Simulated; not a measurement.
**C₂H₃BClF: trial inputs and their diagnosis**

Aim: try 3 inputs for C₂H₃BClF as typed, read how each ends, and find what has to change.

Method: the settings change from run to run; program: unnamed code, Gaussian basis.

### 1 The molecule

The geometry comes from an earlier relaxation with PBE0-D4 in a triple-zeta def2 set; it is a stationary point, not always the lowest conformer.

SMILES `B/C=C(\F)Cl`, 8 atoms, charge 0, spin multiplicity 1.

Atoms are counted from 1 here; the program's logs count them from 0.

Bond lengths: B1–C2 1.525 Å, B1–H6 1.193 Å, B1–H7 1.195 Å, C2–C3 1.337 Å, C2–H8 1.084 Å, C3–F4 1.312 Å, C3–Cl5 1.706 Å. Angles: C2–B1–H6 120.7°, C2–B1–H7 119.4°, H6–B1–H7 119.8°, B1–C2–C3 122.4°, B1–C2–H8 122.8°, C3–C2–H8 114.9°, C2–C3–F4 123.9°, C2–C3–Cl5 125.2°, F4–C3–Cl5 110.9°.

### 2 Attempt 1

in.yaml

```yaml
crystal:
  periodic: [false, false, false]
  atoms:
    - {symbol: B, position_ang: [0.014582, -0.972985, 1.106095]}
    - {symbol: C, position_ang: [0.323446, 0.573176, -0.035929]}
    - {symbol: C, position_ang: [-0.616668, 0.339797, -1.055892]}
    - {symbol: F, position_ang: [-1.515561, -0.225079, -1.195651]}
    - {symbol: Cl, position_ang: [0.098408, 1.515169, -2.422569]}
    - {symbol: H, position_ang: [-1.022633, -1.456259, 1.160051]}
    - {symbol: H, position_ang: [0.975485, -0.729688, 2.214214]}
    - {symbol: H, position_ang: [1.073532, 0.565050, 0.033612]}
basis:
  gaussian: {orbitals: 6-31G, final_grid: {core_spheres: 20, valence_spheres: 16, degree: 47}}
hamiltonian: {xc: {name: CCSD(T)}}
```

On the command line:

```
$ dft run in.yaml --threads 2 --pin off --events-out ev --progress --plain --max-ram 4352MiB
```

Standard output:

```text
Error: YAML parse error: error: line 14 column 19: hamiltonian.xc: no functional is named "CCSD(T)"; the names, which are not case-sensitive, are SVWN5, SPW92, PBE, PBE0, PBEsol, revPBE, revPBE0, RPBE, rPW86-PBE, HSE06, wPBEh, LC-wPBE, HISS, HF, BLYP, B3LYP, B3LYP5, BHLYP, CAM-B3LYP, r2SCAN, r2SCANh, r2SCAN0, r2SCAN50, B97, wB97, wB97X, wB97X-V, B97M-V, wB97M-V, B2PLYP, B2GP-PLYP, PBE0-DH, PBE-QIDH
  --> <input>:14:19
   |
12 | basis:
13 |   gaussian: {orbitals: 6-31G, final_grid: {core_spheres: 20, valence_spheres: 16, d…
14 | hamiltonian: {xc: {name: CCSD(T)}}
   |                   ^ hamiltonian.xc: no functional is named "CCSD(T)"; the names, which are not case-sensitive, are SVWN5, SPW92, PBE, PBE0, PBEsol, revPBE, revPBE0, RPBE, rPW86-PBE, HSE06, wPBEh, LC-wPBE, HISS, HF, BLYP, B3LYP, B3LYP5, BHLYP, CAM-B3LYP, r2SCAN, r2SCANh, r2SCAN0, r2SCAN50, B97, wB97, wB97X, wB97X-V, B97M-V, wB97M-V, B2PLYP, B2GP-PLYP, PBE0-DH, PBE-QIDH
```

It took 0.05 s on 2 threads of Arm Neoverse V2, shared host.

What is wrong: Refused before any calculation. The method's name isn't one that the program takes here. Its coordinates are also moved off the relaxed structure. To mend it, set xc to hf, put the coupled-cluster method under correlation, and drop any dispersion key.

### 3 Attempt 2

in.yaml

```yaml
crystal:
  periodic: [false, false, false]
  atoms:
    - {symbol: B, position_ang: [0.082690, -0.697896, 1.178952]}
    - {symbol: C, position_ang: [0.447149, 0.273844, 0.062011]}
    - {symbol: C, position_ang: [-0.298300, 0.410199, -1.039921]}
    - {symbol: F, position_ang: [-1.399178, -0.266514, -1.266656]}
    - {symbol: Cl, position_ang: [0.041494, 1.472234, -2.330715]}
    - {symbol: H, position_ang: [-0.895667, -1.376794, 1.101221]}
    - {symbol: H, position_ang: [0.786817, -0.777586, 2.141058]}
    - {symbol: H, position_ang: [1.327093, 0.905511, 0.098253]}
basis:
  gaussian: {orbitals: def2-TZVPPP}
hamiltonian: {xc: {name: B3LYP5}}
accuracy: high
scf: {lower_state_search: off}
output: {forces: true}
```

The command is unchanged.

Standard output:

```text
Error: <dir> can't be read: No such file or directory (os error 2)
```

Wall time 0.05 s (2 threads of Arm Neoverse V2, shared host).

What is wrong: The run ended at the input check. The line that matters: «<dir> can't be read: No such file or directory (os error 2)» No basis of that name is known. The cure: choose a basis that the program's library holds for every element.

### 4 Attempt 3

in.yaml

```yaml
crystal:
  periodic: [false, false, false]
  atoms:
    - {symbol: B, position_ang: [0.082690, -0.697896, 1.178952]}
    - {symbol: C, position_ang: [0.447149, 0.273844, 0.062011]}
    - {symbol: C, position_ang: [-0.298300, 0.410199, -1.039921]}
    - {symbol: F, position_ang: [-1.399178, -0.266514, -1.266656]}
    - {symbol: Cl, position_ang: [0.041494, 1.472234, -2.330715]}
    - {symbol: H, position_ang: [-0.895667, -1.376794, 1.101221]}
    - {symbol: H, position_ang: [0.786817, -0.777586, 2.141058]}
    - {symbol: H, position_ang: [1.327093, 0.905511, 0.098253]}
basis:
  gaussian: {orbitals: def2-SVP}
hamiltonian: {xc: {name: HF}}
correlation: {method: mp2, frozen_orbitals: {B: 0}}
scf: {lower_state_search: full}
output: {forces: true}
```

Same command.

Standard output:

```text
Functional definition: HF
  name "HF"
  cite "Fock, Z. Phys. 61, 126 (1930) doi:10.1007/BF01340294"
  parent pbe
  exchange = exact_x
  correlation = 0
Error: "frozen_orbitals" has no count for C
```

It took 0.05 s on 2 threads of Arm Neoverse V2, shared host.

What is wrong: Refused before any calculation. Frozen orbitals are typed for one element alone, and the program wants a count for each. Cure: leave frozen_orbitals out, or give every element a count that its core really has.

### 5 Summary

| attempt | level | ended | cause | time |
| --- | --- | --- | --- | --- |
| 1 | CCSD(T)/6-31G | refused | the method's name isn't one that the program takes here | 0.05 s |
| 2 | B3LYP5/def2-TZVPPP | refused | no basis of that name is known | 0.05 s |
| 3 | MP2/def2-SVP | refused | frozen orbitals are typed for one element alone, and the program wants a count for each | 0.05 s |

In words: 3 refused. A refusal costs next to no computing time.
